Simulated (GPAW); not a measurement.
# InAu3 (P-6m2) in GPAW: settings compared

One crystal, InAu3, is run at these levels: PBEsol, PBEsol+D3, PBEsol+D3(BJ); tasks: relaxation of cell and atoms.

Program: GPAW 26.7.0. These are calculated values, not measurements. Logs are shortened: lines on timing, memory, paths and dates and some standing lists are left out, and cuts for length are marked. The log counts tension as positive stress, the text compression.

### Step 1. Starting point

It takes space group P-6m2 (No. 187, hexagonal). The conventional cell has a = 3.161 Å, b = 3.161 Å, c = 9.058 Å, α = 90.00°, β = 90.00°, γ = 120.00°. Au (site symmetry 3m) is surrounded by 3 In at 2.90 Å and 9 Au at 2.92 to 3.16 Å. Au (site symmetry -6m2) is surrounded by 12 Au at 2.92 to 3.16 Å. In (site symmetry -6m2) is surrounded by 6 Au at 2.90 Å and 6 In at 3.16 Å.

The cell comes from a database or a generator and needn't be the stable form of this composition.

### Step 2. Relaxation of cell and atoms, PBEsol

The input, run.py:

```python
from ase import Atoms
from ase.filters import FrechetCellFilter
from ase.io import write
from ase.optimize import BFGS
from gpaw import GPAW, PW, setup_paths

setup_paths.insert(0, '.')

atoms = Atoms(['Au', 'Au', 'Au', 'In'],
              cell=[[3.1605898, 0.0, 0.0],
                    [-1.5802949, 2.7371510577, 0.0],
                    [0.0, 0.0, 9.057575]],
              scaled_positions=[[0.3333333333, 0.6666666667, 0.751605],
                                [0.3333333333, 0.6666666667, 0.248395],
                                [0.6666666667, 0.3333333333, 0.5],
                                [0.6666666667, 0.3333333333, 0.0]],
              pbc=True)

calc = GPAW(mode=PW(600),
            xc='PBEsol',
            kpts={'size': (6, 6, 2), 'gamma': True},
            occupations={'name': 'fermi-dirac', 'width': 0.05},
            nbands=42,
            convergence={'density': 1e-05, 'forces': 0.0001},
            maxiter=150,
            txt='gpaw.txt')
atoms.calc = calc
opt = BFGS(FrechetCellFilter(atoms), trajectory='relax.traj', logfile='-')
done = opt.run(fmax=0.02, steps=60)
calc.write('gs.gpw')
write('result.traj', atoms)
print('Converged:', done)
print('Cell:', atoms.cell.cellpar().round(4))
print('Volume:', round(atoms.get_volume(), 4))
print(atoms.get_scaled_positions().round(5))
```

Potentials or basis: PAW data sets generated in the run's folder for this functional, pw.

Command:

```bash
gpaw-setup -f PBEsol Au In
OMP_NUM_THREADS=1 python run.py
```

gpaw.txt:

```text
__  _  _
 | _ |_)|_||  |
 |__||  | ||/\| - 26.7.0

Input parameters:
  mode=PW(ecut=600.0),
  convergence={'density': 1e-05, 'forces': 0.0001},
  kpts=MonkhorstPack(size=(6, 6, 2), gamma=True),
  maxiter=150,
  nbands=42,
  occupations=Occupations(name='fermi-dirac', width=0.05),
  xc=XC(name='PBEsol')

Diagonalizing LCAO Hamiltonian
Converting LCAO to pw mode

        Au

           Au

        Au

           In

Atoms  # Å, Bohr magnetons
|   | symbol |         x |        y |        z |    initial magnetic moments |
|---|--------|-----------|----------|----------|-----------------------------|
| 0 |     Au | -0.000000 | 1.824767 | 6.807719 | ( 0.0000,  0.0000,  0.0000) |
| 1 |     Au | -0.000000 | 1.824767 | 2.249856 | ( 0.0000,  0.0000,  0.0000) |
| 2 |     Au |  1.580295 | 0.912384 | 4.528787 | ( 0.0000,  0.0000,  0.0000) |
| 3 |     In |  1.580295 | 0.912384 | 0.000000 | ( 0.0000,  0.0000,  0.0000) |

Unit cell  # Å
| periodic |         x |        y |        z |  lengths |     angles |
|----------|-----------|----------|----------|----------|------------|
|      yes |  3.160590 | 0.000000 | 0.000000 | 3.160590 |  90.000000 |
|      yes | -1.580295 | 2.737151 | 0.000000 | 3.160590 |  90.000000 |
|      yes |  0.000000 | 0.000000 | 9.057575 | 9.057575 | 120.000000 |

Number of symmetries: 12
Symmetry operations  # r_c * U_cc + t_c -> r_c
|    | kind |            matrix            |
|----|------|------------------------------|
|  0 |  σ   |  1, 1, 0,  0,-1, 0,  0, 0, 1 |
|  1 |  C2  |  1, 1, 0,  0,-1, 0,  0, 0,-1 |
|  2 |  E   |  1, 0, 0,  0, 1, 0,  0, 0, 1 |
|  3 |  σ   |  1, 0, 0,  0, 1, 0,  0, 0,-1 |
|  4 |  C3  |  0, 1, 0, -1,-1, 0,  0, 0, 1 |
|  5 |  S3  |  0, 1, 0, -1,-1, 0,  0, 0,-1 |
|  6 |  σ   |  0,-1, 0, -1, 0, 0,  0, 0, 1 |
|  7 |  C2  |  0,-1, 0, -1, 0, 0,  0, 0,-1 |
|  8 |  σ   | -1, 0, 0,  1, 1, 0,  0, 0, 1 |
|  9 |  C2  | -1, 0, 0,  1, 1, 0,  0, 0,-1 |
| 10 |  C3  | -1,-1, 0,  1, 0, 0,  0, 0, 1 |
| 11 |  S3  | -1,-1, 0,  1, 0, 0,  0, 0,-1 |
[... 221 lines left out ...]
           In

Atoms  # Å, Bohr magnetons
|   | symbol |         x |        y |        z |    initial magnetic moments |
|---|--------|-----------|----------|----------|-----------------------------|
| 0 |     Au | -0.000000 | 1.820352 | 6.784045 | ( 0.0000,  0.0000,  0.0000) |
| 1 |     Au | -0.000000 | 1.820352 | 2.242086 | ( 0.0000,  0.0000,  0.0000) |
| 2 |     Au |  1.576471 | 0.910176 | 4.513066 | ( 0.0000,  0.0000,  0.0000) |
| 3 |     In |  1.576471 | 0.910176 | 0.000000 | ( 0.0000,  0.0000,  0.0000) |

Unit cell  # Å
| periodic |         x |        y |        z |  lengths |     angles |
|----------|-----------|----------|----------|----------|------------|
|      yes |  3.152942 | 0.000000 | 0.000000 | 3.152942 |  90.000000 |
|      yes | -1.576471 | 2.730528 | 0.000000 | 3.152942 |  90.000000 |
|      yes |  0.000000 | 0.000000 | 9.026131 | 9.026131 | 120.000000 |

Number of symmetries: 12
Symmetry operations  # r_c * U_cc + t_c -> r_c
|    | kind |            matrix            |
|----|------|------------------------------|
|  0 |  σ   |  1, 1, 0,  0,-1, 0,  0, 0, 1 |
|  1 |  C2  |  1, 1, 0,  0,-1, 0,  0, 0,-1 |
|  2 |  E   |  1, 0, 0,  0, 1, 0,  0, 0, 1 |
|  3 |  σ   |  1, 0, 0,  0, 1, 0,  0, 0,-1 |
|  4 |  C3  |  0, 1, 0, -1,-1, 0,  0, 0, 1 |
|  5 |  S3  |  0, 1, 0, -1,-1, 0,  0, 0,-1 |
|  6 |  σ   |  0,-1, 0, -1, 0, 0,  0, 0, 1 |
|  7 |  C2  |  0,-1, 0, -1, 0, 0,  0, 0,-1 |
|  8 |  σ   | -1, 0, 0,  1, 1, 0,  0, 0, 1 |
|  9 |  C2  | -1, 0, 0,  1, 1, 0,  0, 0,-1 |
| 10 |  C3  | -1,-1, 0,  1, 0, 0,  0, 0, 1 |
| 11 |  S3  | -1,-1, 0,  1, 0, 0,  0, 0,-1 |
[... 695 lines left out ...]
No gap
No difference between direct/indirect transitions

Stress tensor  # eV/Ang^3
|         x |         y |         z |
|-----------|-----------|-----------|
| -0.001592 | -0.000000 | -0.000000 |
| -0.000000 | -0.001592 | -0.000000 |
| -0.000000 | -0.000000 |  0.003356 |

Forces  # eV/Ang
|       x |        y |        z |
|---------|----------|----------|
| 0.00000 | -0.00000 |  0.04711 |  # Au   0
| 0.00000 | -0.00000 | -0.04711 |  # Au   1
| 0.00000 | -0.00000 |  0.00000 |  # Au   2
| 0.00000 | -0.00000 |  0.00000 |  # In   3

Interpolating wave functions to new cell

        Au

           Au

        Au

           In

Atoms  # Å, Bohr magnetons
|   | symbol |         x |        y |         z |    initial magnetic moments |
|---|--------|-----------|----------|-----------|-----------------------------|
| 0 |     Au | -0.000000 | 1.795882 |  6.648437 | ( 0.0000,  0.0000,  0.0000) |
| 1 |     Au | -0.000000 | 1.795882 |  2.194798 | ( 0.0000,  0.0000,  0.0000) |
| 2 |     Au |  1.555280 | 0.897941 |  4.421617 | ( 0.0000,  0.0000,  0.0000) |
| 3 |     In |  1.555280 | 0.897941 | -0.000000 | ( 0.0000,  0.0000,  0.0000) |
[... 1203 lines left out ...]
|         16 |         5.083 |     2.000 |
|         17 |         5.083 |     2.000 |
|         18 |         5.203 |     2.000 |
|         19 |         5.916 |     2.000 |
|         20 |         5.916 |     2.000 |
|         21 |         6.557 |     2.000 |
[... 8 lines left out ...]
|         30 |        22.336 |     0.000 |
|         31 |        22.336 |     0.000 |
|        ... |               |           |
|         41 |        27.924 |     0.000 |

No gap
No difference between direct/indirect transitions

Stress tensor  # eV/Ang^3
|        x |         y |         z |
|----------|-----------|-----------|
| 0.001202 |  0.000000 |  0.000000 |
| 0.000000 |  0.001202 | -0.000000 |
| 0.000000 | -0.000000 |  0.012738 |

Forces  # eV/Ang
|        x |        y |        z |
|----------|----------|----------|
| -0.00000 | -0.00000 | -0.32896 |  # Au   0
|  0.00000 | -0.00000 |  0.32896 |  # Au   1
|  0.00000 |  0.00000 | -0.00000 |  # Au   2
| -0.00000 | -0.00000 |  0.00000 |  # In   3

Interpolating wave functions to new cell

        Au

           Au

        Au
[... 460 lines left out ...]
|         15 |         4.505 |     2.000 |
|         16 |         4.879 |     2.000 |
|         17 |         4.879 |     2.000 |
|         18 |         5.155 |     2.000 |
|         19 |         5.771 |     2.000 |
|         20 |         5.771 |     2.000 |
[... 8 lines left out ...]
|         29 |        21.571 |     0.000 |
|         30 |        21.693 |     0.000 |
|        ... |               |           |
|         41 |        27.456 |     0.000 |

No gap
No difference between direct/indirect transitions

Stress tensor  # eV/Ang^3
|         x |        y |         z |
|-----------|----------|-----------|
|  0.006140 | 0.000000 | -0.000000 |
|  0.000000 | 0.006140 |  0.000000 |
| -0.000000 | 0.000000 |  0.015582 |

Forces  # eV/Ang
|        x |       y |        z |
|----------|---------|----------|
| -0.00000 | 0.00000 | -0.27011 |  # Au   0
| -0.00000 | 0.00000 |  0.27011 |  # Au   1
|  0.00000 | 0.00000 |  0.00000 |  # Au   2
|  0.00000 | 0.00000 | -0.00000 |  # In   3

Interpolating wave functions to new cell

        Au

           Au

        Au
[... 478 lines left out ...]
No gap
No difference between direct/indirect transitions

Stress tensor  # eV/Ang^3
|         x |         y |        z |
|-----------|-----------|----------|
| -0.000141 |  0.000000 | 0.000000 |
|  0.000000 | -0.000141 | 0.000000 |
|  0.000000 |  0.000000 | 0.002334 |

Forces  # eV/Ang
|       x |       y |        z |
|---------|---------|----------|
| 0.00000 | 0.00000 |  0.01460 |  # Au   0
| 0.00000 | 0.00000 | -0.01460 |  # Au   1
| 0.00000 | 0.00000 |  0.00000 |  # Au   2
| 0.00000 | 0.00000 |  0.00000 |  # In   3

Interpolating wave functions to new cell

        Au

           Au

        Au

           In

Atoms  # Å, Bohr magnetons
|   | symbol |         x |        y |        z |    initial magnetic moments |
|---|--------|-----------|----------|----------|-----------------------------|
| 0 |     Au | -0.000000 | 1.887636 | 6.205210 | ( 0.0000,  0.0000,  0.0000) |
| 1 |     Au | -0.000000 | 1.887636 | 2.047124 | ( 0.0000,  0.0000,  0.0000) |
| 2 |     Au |  1.634741 | 0.943818 | 4.126167 | ( 0.0000,  0.0000,  0.0000) |
| 3 |     In |  1.634741 | 0.943818 | 0.000000 | ( 0.0000,  0.0000,  0.0000) |
[... 970 lines left out ...]
Stress tensor  # eV/Ang^3
|         x |         y |        z |
|-----------|-----------|----------|
| -0.000662 | -0.000000 | 0.000000 |
|  0.000000 | -0.000662 | 0.000000 |
|  0.000000 |  0.000000 | 0.000263 |

Forces  # eV/Ang
|        x |       y |        z |
|----------|---------|----------|
|  0.00000 | 0.00000 | -0.01132 |  # Au   0
|  0.00000 | 0.00000 |  0.01132 |  # Au   1
| -0.00000 | 0.00000 |  0.00000 |  # Au   2
| -0.00000 | 0.00000 |  0.00000 |  # In   3

# Writing to gs.gpw (mode='')
```

It took 8.7 min on 1 thread of Arm Neoverse V1, shared host; peak memory 0.39 GiB.

What came out:

```
Free energy                            : -14.6834 eV
Relaxed volume                         : 19.23 Å³/atom
Relaxed cell                           : a = 3.304 Å, b = 3.304 Å, c = 8.135 Å, α = 90.00°, β = 90.00°, γ = 120.00°
Space group after relaxing (to 0.05 Å) : P-6m2 (No. 187)
Energy gained by relaxing              : 34.6 meV/atom
Ionic steps                            : 17
Pressure after relaxing                : 0.1 GPa
Largest force after relaxing           : 0.011 eV/Å
Band gap on the k mesh                 : none (metal or under the smearing width)
```

Forces on the atoms (eV/Å):
```
Au   0.000  0.000 -0.011
Au   0.000  0.000  0.011
Au   0.000  0.000  0.000
In   0.000  0.000  0.000
```

Step by step:
```tsv
step	energy change (eV)	largest force (eV/Å)	pressure (GPa)	volume (Å³)
1	0.0000	0.0028	-6.35	78.36
2	-0.0246	0.0051	-5.54	77.71
3	-0.0908	0.0594	0.88	73.63
4	-0.0922	0.0471	-0.01	74.12
5	-0.0923	0.0426	0.02	74.10
6	-0.0940	0.0644	0.31	74.03
7	-0.0944	0.0831	0.21	74.11
8	-0.0964	0.1651	-0.23	74.54
9	-0.1037	0.3290	-0.81	75.42
10	-0.1080	0.4049	-1.52	76.74
11	-0.1157	0.2701	-1.49	76.47
12	-0.1290	0.0401	-0.60	76.06
13	-0.1319	0.0146	-0.11	76.12
14	-0.1339	0.0033	0.01	76.40
15	-0.1138	0.0295	0.43	78.01
16	-0.1363	0.0123	0.03	76.67
17	-0.1383	0.0113	0.06	76.92
```

Final structure:
```yaml
crystal:
  lattice:
    - [3.30426, 0.00000, 0.00000]
    - [-1.65213, 2.86157, 0.00000]
    - [0.00000, 0.00000, 8.13495]
  atoms:
    - { symbol: Au, position: [0.33333, 0.66667, 0.75185] }
    - { symbol: Au, position: [0.33333, 0.66667, 0.24815] }
    - { symbol: Au, position: [0.66667, 0.33333, 0.50000] }
    - { symbol: In, position: [0.66667, 0.33333, 0.00000] }
```

Caveat: the k mesh is coarse (spacing up to 0.38 Å⁻¹), so the values aren't converged; with this Au data set, volumes or pressures lay over 1.5 % or 2 GPa off other programs in two to four cells of ten; the real-space grid changes only in steps as the cell moves.

### Step 3. Relaxation of cell and atoms, PBEsol+D3

Changes to run.py since step 2:

```diff
@@ -1,2 +1,3 @@
 from ase import Atoms
+from ase.calculators.mixing import SumCalculator
 from ase.filters import FrechetCellFilter
@@ -4,2 +5,3 @@
 from ase.optimize import BFGS
+from dftd3.ase import DFTD3
 from gpaw import GPAW, PW, setup_paths
@@ -26,3 +28,3 @@
             txt='gpaw.txt')
-atoms.calc = calc
+atoms.calc = SumCalculator([calc, DFTD3(method='pbesol', damping='d3zero')])
 opt = BFGS(FrechetCellFilter(atoms), trajectory='relax.traj', logfile='-')
```

Potentials or basis: PAW data sets generated in the run's folder for this functional, pw.

Command:

```bash
gpaw-setup -f PBEsol Au In
OMP_NUM_THREADS=1 python run.py
```

Run time: 9.9 min. Hardware: 1 thread of Arm Neoverse V1, shared host; peak memory 0.39 GiB.

It converged, with:

| Quantity | Value |
| --- | --- |
| Free energy | -16.6347 eV |
| Relaxed volume | 18.82 Å³/atom |
| Relaxed cell | a = 3.300 Å, b = 3.300 Å, c = 7.983 Å, α = 90.00°, β = 90.00°, γ = 120.00° |
| Space group after relaxing (to 0.05 Å) | P-6m2 (No. 187) |
| Energy gained by relaxing | 71.2 meV/atom |
| Ionic steps | 19 |
| Pressure after relaxing | 0.0 GPa |
| Largest force after relaxing | 0.011 eV/Å |
| Band gap on the k mesh | none (metal or under the smearing width) |
| Dispersion energy per atom | -0.494 eV |

Forces on the atoms (eV/Å):
```
Au   0.000  0.000  0.011
Au   0.000  0.000 -0.011
Au   0.000  0.000  0.000
In   0.000  0.000  0.000
```

The path:
| step | energy change (eV) | largest force (eV/Å) | pressure (GPa) | volume (Å³) |
| --- | --- | --- | --- | --- |
| 1 | 0.0000 | 0.0504 | -9.39 | 78.36 |
| 2 | -0.0546 | 0.0550 | -8.33 | 77.40 |
| 3 | -0.2061 | 0.0665 | 2.56 | 70.84 |
| 4 | -0.2146 | 0.0603 | -0.22 | 72.15 |
| 5 | -0.2151 | 0.0538 | 0.10 | 72.00 |
| 6 | -0.2160 | 0.0328 | 0.46 | 71.85 |
| 7 | -0.2180 | 0.0292 | 0.93 | 71.70 |
| 8 | -0.2209 | 0.1447 | 1.26 | 71.73 |
| 9 | -0.2262 | 0.2869 | 1.17 | 72.05 |
| 10 | -0.2324 | 0.5522 | 0.63 | 73.25 |
| 11 | -0.2405 | 0.3975 | -0.05 | 73.24 |
| 12 | -0.2467 | 0.2625 | -0.51 | 73.38 |
| 13 | -0.2557 | 0.0976 | -0.96 | 73.86 |
| 14 | -0.2642 | 0.0096 | -0.66 | 74.15 |
| 15 | -0.2762 | 0.2142 | -0.11 | 75.82 |
| 16 | -0.2786 | 0.0378 | -0.18 | 74.79 |
| 17 | -0.2839 | 0.0433 | -0.06 | 75.16 |
| 18 | -0.2844 | 0.0264 | 0.00 | 75.39 |
| 19 | -0.2847 | 0.0110 | 0.00 | 75.28 |

Final structure:
```xyz
4
Lattice="3.2998 0.0000 0.0000 -1.6499 2.8577 0.0000 0.0000 0.0000 7.9835" Properties=species:S:1:pos:R:3 pbc="T T T"
Au    0.0000    1.9051    6.0066
Au    0.0000    1.9051    1.9769
Au    1.6499    0.9526    3.9917
In    1.6499    0.9526    0.0000
```

Levels at points of the mesh, in eV from the Fermi level:
```csv
k point,band 21,band 22,band 23,band 24,band 25,band 26
"(0.00, 0.00, 0.00)",-2.84,-2.21,-2.21,0.97,5.21,9.75
"(0.00, 0.00, 0.50)",-2.38,-2.20,-2.20,-1.98,9.24,9.71
"(0.50, 0.50, 0.00)",-2.15,-1.79,-0.69,-0.38,1.58,2.30
"(0.50, 0.50, 0.50)",-1.95,-1.83,-1.12,-0.54,2.66,3.60
```

Caveat: the k mesh is coarse (spacing up to 0.38 Å⁻¹), so the values aren't converged; with this Au data set, volumes or pressures lay over 1.5 % or 2 GPa off other programs in two to four cells of ten; the real-space grid changes only in steps as the cell moves; pairwise dispersion overbinds metals, which lowers pressure and volume. The run has no spin-orbit coupling, so splittings on Au are missing.

### Step 4. Relaxation of cell and atoms, PBEsol+D3(BJ)

Changes to run.py since step 3:

```diff
@@ -28,3 +28,3 @@
             txt='gpaw.txt')
-atoms.calc = SumCalculator([calc, DFTD3(method='pbesol', damping='d3zero')])
+atoms.calc = SumCalculator([calc, DFTD3(method='pbesol', damping='d3bj')])
 opt = BFGS(FrechetCellFilter(atoms), trajectory='relax.traj', logfile='-')
```

Command:

```bash
gpaw-setup -f PBEsol Au In
OMP_NUM_THREADS=1 python run.py
```

Run time: 7.5 min. Hardware: 1 thread of Arm Neoverse V1, shared host; peak memory 0.32 GiB.

Results (log left out):

```yaml
Free_energy: -16.9342 eV
Relaxed_volume: 17.80 Å³/atom
Relaxed_cell: a = 3.045 Å, b = 3.045 Å, c = 8.867 Å, α = 90.00°, β = 90.00°, γ = 120.00°
Space_group_after_relaxing_to_0.05_Å: P-6m2 (No. 187)
Energy_gained_by_relaxing: 66.3 meV/atom
Ionic_steps: 15
Pressure_after_relaxing: 0.0 GPa
Band_gap_on_the_k_mesh: none (metal or under the smearing width)
Dispersion_energy_per_atom: -0.585 eV
```

Forces on the atoms (eV/Å):
```
Au   0.000  0.000  0.003
Au   0.000  0.000 -0.003
Au   0.000  0.000  0.000
In   0.000  0.000  0.000
```

Step by step:
```csv
step,energy change (eV),largest force (eV/Å),pressure (GPa),volume (Å³)
1,0.0000,0.0106,-10.80,78.36
2,-0.0703,0.0026,-9.53,77.26
3,-0.2493,0.1066,2.69,70.28
4,-0.2594,0.0699,-0.44,71.66
5,-0.2598,0.0639,-0.06,71.48
6,-0.2601,0.0496,0.08,71.41
7,-0.2607,0.0096,0.18,71.34
8,-0.2610,0.0150,0.10,71.36
9,-0.2611,0.0257,-0.02,71.41
10,-0.2613,0.0306,-0.12,71.45
11,-0.2617,0.0364,-0.29,71.49
12,-0.2628,0.0401,-0.47,71.52
13,-0.2642,0.0330,-0.51,71.45
14,-0.2651,0.0134,-0.30,71.32
15,-0.2651,0.0029,-0.02,71.20
```

Final structure:
```xyz
4
Lattice="3.0450 0.0000 0.0000 -1.5225 2.6370 0.0000 0.0000 0.0000 8.8674" Properties=species:S:1:pos:R:3 pbc="T T T"
Au    0.0000    1.7580    6.6688
Au    0.0000    1.7580    2.1986
Au    1.5225    0.8790    4.4337
In    1.5225    0.8790    0.0000
```

Levels at points of the mesh, in eV from the Fermi level:
```
           k point  band 21  band 22  band 23  band 24  band 25  band 26
(0.00, 0.00, 0.00)    -3.07    -2.35    -2.35    -1.15     2.55    11.49
(0.00, 0.00, 0.50)    -3.05    -3.05    -2.34    -2.34     5.69     6.85
(0.50, 0.50, 0.00)    -1.93    -1.30    -0.56     0.27     1.79     2.08
(0.50, 0.50, 0.50)    -1.92    -1.34    -0.70     0.44     2.37     2.85
```

Caveat: the k mesh is coarse (spacing up to 0.38 Å⁻¹), so the values aren't converged; with this Au data set, volumes or pressures lay over 1.5 % or 2 GPa off other programs in two to four cells of ten; the real-space grid changes only in steps as the cell moves; pairwise dispersion overbinds metals, which lowers pressure and volume. Spin-orbit coupling is left out, which matters for the levels of Au.

### Step 5. Overview

| level | gap on the mesh (eV) | pressure (GPa) | relaxed volume (Å³/atom) | largest force (eV/Å) |
| --- | --- | --- | --- | --- |
| PBEsol | none | 0.1 | 19.23 | 0.01 |
| PBEsol+D3 | none | 0.0 | 18.82 | 0.01 |
| PBEsol+D3(BJ) | none | 0.0 | 17.80 | - |

Alike in all rows: task relaxation of cell and atoms; potentials or basis PAW data sets generated in the run's folder for this functional, pw; no spin polarisation; cell relaxed; k mesh 6 × 6 × 2; cutoff (eV) 600; smearing fermi-dirac 0.05 eV; the mesh is coarse, so values aren't converged.

Caveats: all runs use coarse meshes; with this Au data set, volumes or pressures lay over 1.5 % or 2 GPa off other programs in two to four cells of ten; the real-space grid changes only in steps as the cell moves; pairwise dispersion overbinds metals, which lowers pressure and volume (some runs).

Total energies depend on the potentials used, so only differences within one code and one set of settings carry meaning.
